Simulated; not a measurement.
**C₂H₈B₂: a spread of methods and bases**

Aim: run C₂H₈B₂ under a spread of inputs, and see what each costs and gives.

Program: an electronic-structure code, Gaussian basis. Level of theory: the settings change from run to run. These are calculated values, not measurements.

## Step 1: The molecule

An earlier PBE0-D4 in a triple-zeta def2 set relaxation fixed the geometry.

SMILES `BB(C)C`, 12 atoms, charge 0, spin multiplicity 1.

Atoms are counted from 1 here; the program's logs count them from 0.

Bond lengths: B1–B2 1.652 Å, B1–H5 1.202 Å, B1–H6 1.202 Å, B2–C3 1.574 Å, B2–C4 1.574 Å, C3–H7 1.092 Å, C3–H8 1.101 Å, C3–H9 1.094 Å, C4–H10 1.101 Å, C4–H11 1.094 Å, C4–H12 1.092 Å. Angles: B2–B1–H5 122.3°, B2–B1–H6 122.3°, H5–B1–H6 115.3°, B1–B2–C3 121.0°, B1–B2–C4 121.0°, C3–B2–C4 117.9°, B2–C3–H7 116.2°, B2–C3–H8 105.3°, B2–C3–H9 112.9°, H7–C3–H8 106.4°, H7–C3–H9 109.3°, H8–C3–H9 106.0°, B2–C4–H10 105.3°, B2–C4–H11 112.8°, B2–C4–H12 116.2°, H10–C4–H11 106.0°, H10–C4–H12 106.4°, H11–C4–H12 109.3°.

## Step 2: r2SCANh/def2-SVPD

Set apart from the defaults: atoms shaken by 0.08 Å, D3(BJ) dispersion, the search for lower states set to full.

in.yaml

```yaml
crystal:
  periodic: [false, false, false]
  atoms:
    - {symbol: B, position_ang: [-1.079583, 1.473969, 0.018450]}
    - {symbol: B, position_ang: [-0.105035, 0.047276, 0.015672]}
    - {symbol: C, position_ang: [0.244037, -0.434487, 1.432893]}
    - {symbol: C, position_ang: [0.365114, -0.675254, -1.438385]}
    - {symbol: H, position_ang: [-0.585828, 2.510800, -0.160895]}
    - {symbol: H, position_ang: [-2.331891, 1.353073, -0.403284]}
    - {symbol: H, position_ang: [-0.285104, -0.263379, 2.134468]}
    - {symbol: H, position_ang: [1.449026, 0.041795, 1.631918]}
    - {symbol: H, position_ang: [0.560012, -1.432633, 1.377567]}
    - {symbol: H, position_ang: [-0.311716, -1.429885, -1.425926]}
    - {symbol: H, position_ang: [1.365740, -1.208590, -1.300070]}
    - {symbol: H, position_ang: [0.473335, -0.005299, -2.259711]}
basis:
  gaussian: {orbitals: def2-SVPD}
hamiltonian: {xc: {name: r2SCANh}, dispersion: d3bj}
scf: {lower_state_search: full}
output: {forces: true}
```

Command:

```bash
$ dft run in.yaml --threads 2 --pin off --events-out ev --progress --plain --max-ram 4352MiB
```

The program printed:

```text
Warning: the engine holds no damping parameters fitted to this dispersion correction and functional, so the run takes those fitted to r2scanh beside the three-body term, which d3bj leaves out (hamiltonian.dispersion, under Limitations)
Functional definition: r2SCANh
  name "r2SCANh"
  cite "Bursch, Neugebauer, Ehlert & Grimme, J. Chem. Phys. 156, 134105 (2022) doi:10.1063/5.0086040"
  cite "Furness, Kaplan, Ning, Perdew & Sun, J. Phys. Chem. Lett. 11, 8208 (2020) doi:10.1021/acs.jpclett.0c02405"
  cite "Furness, Kaplan, Ning, Perdew & Sun, J. Phys. Chem. Lett. 11, 9248 (2020) doi:10.1021/acs.jpclett.0c03077"
  parent r2scan
  parameter a = 0.1
  parameter k0 = 0.174
  parameter k1 = 0.065
  parameter a1 = 4.9479
  exchange = (1 - a)*r2scan_x(k0 = k0, k1 = k1, a1 = a1) + a*exact_x
  correlation = r2scan_c
1168 factors; their error is unknown
mean field evaluation 1: about -3539.5654 eV, gradient 6.0e1 eV
mean field evaluation 2: about -3536.1425 eV, gradient 6.6e1 eV
mean field evaluation 4: about -3548.5309 eV, gradient 2.2e0 eV
mean field evaluation 8: about -3548.5494 eV, gradient 1.2e-1 eV
mean field evaluation 16: about -3548.5176 eV, gradient 9.5e-5 eV
mean field -3548.51759824 eV, -130.4056164638 hartree, gradient 3.0e-5 eV, S^2 0.000000; 0 other end points of the search recorded, 0 dependent functions left out
the calculation of the forces begins
reference -3548.51761184 eV, -130.4056169637 hartree; 15, 15 occupied and 129, 129 virtual orbitals, 1168 factors
Total energy: -3548.57645275 eV, -130.4077793272 hartree
Atom 0 at    -1.079583     1.473969     0.018450 Å, force    -1.439111    -2.401610    -2.791578 eV/Å
Atom 1 at    -0.105035     0.047276     0.015672 Å, force    -0.429034     1.686955    -1.203490 eV/Å
Atom 2 at     0.244037    -0.434487     1.432893 Å, force    11.056415    -1.048678    -9.176685 eV/Å
Atom 3 at     0.365114    -0.675254    -1.438385 Å, force     3.563931     2.176704     3.972044 eV/Å
Atom 4 at    -0.585828     2.510800    -0.160895 Å, force     0.313411     1.283286     0.476523 eV/Å
Atom 5 at    -2.331891     1.353073    -0.403284 Å, force     1.611156     0.348354     1.211417 eV/Å
Atom 6 at    -0.285104    -0.263379     2.134468 Å, force    -7.187980     2.633467     9.791943 eV/Å
Atom 7 at     1.449026     0.041795     1.631918 Å, force    -3.522169    -0.845307    -0.536279 eV/Å
Atom 8 at     0.560012    -1.432633     1.377567 Å, force     0.263777    -2.178196     0.308488 eV/Å
Atom 9 at    -0.311716    -1.429885    -1.425926 Å, force    -2.724389    -2.613808    -1.002947 eV/Å
Atom 10 at     1.365740    -1.208590    -1.300070 Å, force    -0.949663     0.634181    -0.038434 eV/Å
Atom 11 at     0.473335    -0.005299    -2.259711 Å, force    -0.556344     0.324651    -1.011002 eV/Å
Dipole moment:     0.128965    -0.137839     0.156395 e Å
```

Run time: 4.1 s. Hardware: 2 threads of Arm Neoverse V2, shared host.

Largest force 14.407 eV/Å, dipole 1.18 D.

## Step 3: SVWN5/aug-cc-pVDZ

Set apart from the defaults: a point charge of 1.00 e beside it.

in.yaml

```yaml
crystal:
  periodic: [false, false, false]
  atoms:
    - {symbol: B, position_ang: [-1.035467, 1.439191, -0.110260]}
    - {symbol: B, position_ang: [-0.070707, 0.102170, -0.005506]}
    - {symbol: C, position_ang: [0.380919, -0.465381, 1.391387]}
    - {symbol: C, position_ang: [0.425560, -0.643776, -1.299612]}
    - {symbol: H, position_ang: [-0.589800, 2.555139, -0.107185]}
    - {symbol: H, position_ang: [-2.231724, 1.363560, -0.194986]}
    - {symbol: H, position_ang: [-0.250829, -0.207289, 2.243579]}
    - {symbol: H, position_ang: [1.364628, -0.011206, 1.584390]}
    - {symbol: H, position_ang: [0.545675, -1.547194, 1.377600]}
    - {symbol: H, position_ang: [-0.300938, -1.454029, -1.463600]}
    - {symbol: H, position_ang: [1.395635, -1.131650, -1.163222]}
    - {symbol: H, position_ang: [0.443849, -0.054633, -2.218583]}
basis:
  gaussian: {orbitals: aug-cc-pVDZ, point_charges: [{charge: 1.00, position_ang: [5.480, 0.459, -0.790]}]}
hamiltonian: {xc: {name: SVWN5}}
output: {forces: true}
```

Same command.

The program printed:

```text
Functional definition: SVWN5
  name "SVWN5"
  cite "Dirac, Proc. Camb. Phil. Soc. 26, 376 (1930) doi:10.1017/S0305004100016108"
  cite "Slater, Phys. Rev. 81, 385 (1951) doi:10.1103/PhysRev.81.385"
  cite "Vosko, Wilk & Nusair, Can. J. Phys. 58, 1200 (1980) doi:10.1139/p80-159"
  exchange = slater_x
  correlation = vwn5_c
1382 factors; their error is unknown
mean field evaluation 1: about -3500.0982 eV, gradient 8.6e1 eV
mean field evaluation 2: about -3422.3281 eV, gradient 1.6e2 eV
mean field evaluation 4: about -3518.7019 eV, gradient 1.0e1 eV
mean field evaluation 8: about -3519.0428 eV, gradient 1.3e-1 eV
mean field evaluation 16: about -3519.0006 eV, gradient 2.7e-4 eV
mean field -3519.00059631 eV, -129.3208866503 hartree, gradient 1.6e-5 eV, S^2 0.000000; 0 other end points of the search recorded, 0 dependent functions left out
the calculation of the forces begins
reference -3519.00071751 eV, -129.3208911041 hartree; 15, 15 occupied and 149, 149 virtual orbitals, 1382 factors
Total energy: -3519.00071751 eV, -129.3208911041 hartree
Atom 0 at    -1.035467     1.439191    -0.110260 Å, force     0.406852    -0.614370     0.049687 eV/Å
Atom 1 at    -0.070707     0.102170    -0.005506 Å, force    -0.189407     0.109234     0.005863 eV/Å
Atom 2 at     0.380919    -0.465381     1.391387 Å, force    -0.288463     0.208705    -0.637360 eV/Å
Atom 3 at     0.425560    -0.643776    -1.299612 Å, force    -0.101350     0.537619     0.533678 eV/Å
Atom 4 at    -0.589800     2.555139    -0.107185 Å, force     0.151172     0.407407    -0.003492 eV/Å
Atom 5 at    -2.231724     1.363560    -0.194986 Å, force    -0.375371    -0.017044    -0.023867 eV/Å
Atom 6 at    -0.250829    -0.207289     2.243579 Å, force    -0.257356     0.140360     0.410073 eV/Å
Atom 7 at     1.364628    -0.011206     1.584390 Å, force     0.450414     0.242171     0.126627 eV/Å
Atom 8 at     0.545675    -1.547194     1.377600 Å, force     0.081815    -0.547341    -0.034593 eV/Å
Atom 9 at    -0.300938    -1.454029    -1.463600 Å, force    -0.301084    -0.357704    -0.058880 eV/Å
Atom 10 at     1.395635    -1.131650    -1.163222 Å, force     0.496847    -0.370020     0.111084 eV/Å
Atom 11 at     0.443849    -0.054633    -2.218583 Å, force    -0.043982     0.263405    -0.474345 eV/Å
Dipole moment:    -0.148307    -0.116984     0.040129 e Å
```

Wall time 1.8 s (2 threads of Arm Neoverse V2, shared host).

Largest force 0.764 eV/Å, dipole 0.93 D.

## Step 4: LC-wPBE/6-31G

This run has charge +1, multiplicity 2, restricted open-shell orbitals, relativity set to none, high accuracy.

Edit in.yaml of step 3 so:

```diff
@@ -16,4 +16,7 @@
 basis:
-  gaussian: {orbitals: aug-cc-pVDZ, point_charges: [{charge: 1.00, position_ang: [5.480, 0.459, -0.790]}]}
-hamiltonian: {xc: {name: SVWN5}}
+  gaussian: {orbitals: 6-31G}
+total_charge: 1
+magnetization: {spin_polarized: false, initial_magnetization: 1}
+hamiltonian: {xc: {name: LC-wPBE}, pseudopotentials: {relativity: none}}
+accuracy: high
 output: {forces: true}
```

Launched as before.

The program printed:

```text
Functional definition: LC-wPBE
  name "LC-wPBE"
  cite "Vydrov & Scuseria, J. Chem. Phys. 125, 234109 (2006) doi:10.1063/1.2409292"
  cite "Heyd & Scuseria, J. Chem. Phys. 120, 7274 (2004) doi:10.1063/1.1668634"
  cite "Ernzerhof & Perdew, J. Chem. Phys. 109, 3313 (1998) doi:10.1063/1.476928"
  cite "Perdew, Burke & Ernzerhof, Phys. Rev. Lett. 77, 3865 (1996) doi:10.1103/PhysRevLett.77.3865"
  parent pbe
  parameter omega = 0.4/bohr
  exchange = pbe_x_sr(omega) + exact_x_lr(omega)
  correlation = pbe_c
1420 factors; integrals over basis functions are off by at most 3.0e-9 eV
511 factors; integrals over basis functions are off by at most 2.3e-9 eV
mean field evaluation 1: about -3538.1175 eV, gradient 4.3e1 eV
mean field evaluation 2: about -3538.0913 eV, gradient 4.3e1 eV
mean field evaluation 4: about -3542.8418 eV, gradient 2.9e0 eV
mean field evaluation 8: about -3542.8800 eV, gradient 8.5e-2 eV
mean field evaluation 16: about -3542.8801 eV, gradient 1.6e-5 eV
mean field -3542.88011368 eV, -130.1984427272 hartree, gradient 3.9e-8 eV, S^2 0.750000; 2 other end points of the search recorded, 0 dependent functions left out
the calculation of the forces begins
reference -3542.88011368 eV, -130.1984427272 hartree; 15, 14 occupied and 37, 38 virtual orbitals, 1420 factors
Total energy: -3542.88011368 eV, -130.1984427272 hartree
Atom 0 at    -1.035467     1.439191    -0.110260 Å, force    -2.015584     2.793737    -0.219766 eV/Å
Atom 1 at    -0.070707     0.102170    -0.005506 Å, force     3.011496    -4.173543     0.327628 eV/Å
Atom 2 at     0.380919    -0.465381     1.391387 Å, force    -0.658396     1.608064     0.674446 eV/Å
Atom 3 at     0.425560    -0.643776    -1.299612 Å, force    -1.259176     1.050450    -0.882702 eV/Å
Atom 4 at    -0.589800     2.555139    -0.107185 Å, force     0.797617    -0.586298     0.075161 eV/Å
Atom 5 at    -2.231724     1.363560    -0.194986 Å, force     0.305723    -0.943344     0.045112 eV/Å
Atom 6 at    -0.250829    -0.207289     2.243579 Å, force     0.114303    -0.176993     0.208939 eV/Å
Atom 7 at     1.364628    -0.011206     1.584390 Å, force    -0.025256     0.204276    -0.054743 eV/Å
Atom 8 at     0.545675    -1.547194     1.377600 Å, force    -0.437229    -0.114006    -0.489132 eV/Å
Atom 9 at    -0.300938    -1.454029    -1.463600 Å, force    -0.190347     0.093312     0.032145 eV/Å
Atom 10 at     1.395635    -1.131650    -1.163222 Å, force     0.210396     0.428977     0.463772 eV/Å
Atom 11 at     0.443849    -0.054633    -2.218583 Å, force     0.146456    -0.184630    -0.180859 eV/Å
Dipole moment:    -0.166889     0.231328    -0.018150 e Å
```

Run time: 4.9 s. Hardware: 2 threads of Arm Neoverse V2, shared host.

Largest force 5.157 eV/Å.

## Step 5: PBE/def2-TZVPP

Set apart from the defaults: charge -1, multiplicity 2, D3(BJ) with three-body dispersion, high accuracy.

Edit in.yaml of step 4 so:

```diff
@@ -16,7 +16,6 @@
 basis:
-  gaussian: {orbitals: 6-31G}
-total_charge: 1
-magnetization: {spin_polarized: false, initial_magnetization: 1}
-hamiltonian: {xc: {name: LC-wPBE}, pseudopotentials: {relativity: none}}
+  gaussian: {orbitals: def2-TZVPP}
+total_charge: -1
+magnetization: {spin_polarized: true, initial_magnetization: 1}
+hamiltonian: {xc: {name: PBE}, dispersion: d3bjatm}
 accuracy: high
-output: {forces: true}
```

Launched as before.

The program printed:

```text
Functional definition: PBE
  name "PBE"
  cite "Perdew, Burke & Ernzerhof, Phys. Rev. Lett. 77, 3865 (1996) doi:10.1103/PhysRevLett.77.3865"
  parent pbe
  parameter kappa = 0.804
  parameter beta = 0.06672455060314922
  exchange = pbe_x(kappa = kappa, mu = beta*pi^2/3)
  correlation = pbe_c(beta = beta)
4211 factors; integrals over basis functions are off by at most 8.5e-9 eV
mean field evaluation 1: about -3539.8143 eV, gradient 4.6e1 eV
mean field evaluation 2: about -3514.1983 eV, gradient 7.3e1 eV
mean field evaluation 4: about -3551.2966 eV, gradient 5.3e0 eV
mean field evaluation 8: about -3551.4484 eV, gradient 1.7e-1 eV
mean field evaluation 16: about -3551.4486 eV, gradient 3.6e-5 eV
mean field evaluation 32: about -3551.4318 eV, gradient 9.5e-1 eV
mean field -3551.44857361 eV, -130.5133278217 hartree, gradient 6.6e-8 eV, S^2 0.753049; 4 other end points of the search recorded, 0 dependent functions left out
reference -3551.44857810 eV, -130.5133279868 hartree; 16, 15 occupied and 220, 221 virtual orbitals, 4211 factors
Total energy: -3551.64568171 eV, -130.5205714110 hartree
```

Wall time 23 s (2 threads of Arm Neoverse V2, shared host); peak memory 1.6 GiB.

⟨S²⟩ 0.753.

[end of part 1 of 2]
